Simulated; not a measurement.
Tl3S: the effect of target pressure

Crystal: Tl3S.

```
CELL_PARAMETERS angstrom
-2.35097 2.35097 5.14280
2.35097 -2.35097 5.14280
2.35097 2.35097 -5.14280
ATOMIC_POSITIONS crystal
Tl 0.50000 0.50000 0.00000
Tl 0.25000 0.75000 0.50000
Tl 0.75000 0.25000 0.50000
S 0.00000 0.00000 0.00000
```

The cell comes from a database or a generator and needn't be the stable form of this composition.

Alike in all runs:

| Property | Result |
| --- | --- |
| Program | unnamed code |
| Task | relaxation of cell and atoms |
| Functional | PBE |
| Potentials or basis | built-in PAW |
| Cutoff | 420 eV (not typed: the program's choice for these potentials) |
| k mesh | 8 × 8 × 8 |
| Occupations | fermi-dirac, width 0.05 eV |
| Spin | no spin polarisation |

Each run relaxes the cell or the atoms first.

| target pressure | relaxed volume (Å³/atom) |
| --- | --- |
| 0 GPa | 28.48 |
| 2 GPa | 26.96 |
| 5 GPa | ? |
| 10 GPa | 23.51 |
| 20 GPa | 21.22 |
| 30 GPa | 19.74 |

Question: What does the run with target pressure 5 GPa give?

Answer: Relaxed volume 25.35 Å³/atom.

Worked out: In Murnaghan's law V^(-B') rises as a straight line in P. The other rows fit best with B' = 4.3, V0 = 28.45 Å³/atom and B0 = 34 GPa, which gives 25.38 Å³/atom at 5 GPa, against the run's 25.35.

Caveats: the plane-wave basis is chosen anew once the cell has moved, so the energies of steps on either side of that aren't comparable; the volume moved by over 15 % (some runs).

Timing: 6 timed runs behind this (PBE cell relaxation; inputs of 4 atoms) took 17 to 44 s of wall time each (median 30 s), on 2 threads of Arm Neoverse V1. Launch command: `dft run input.yaml --threads 2 --pin off --max-ram 5632MiB --backend cpu --events-out ev --progress --plain --runs-dir out`. The hosts were shared, so the times are rough. The program was a development build.
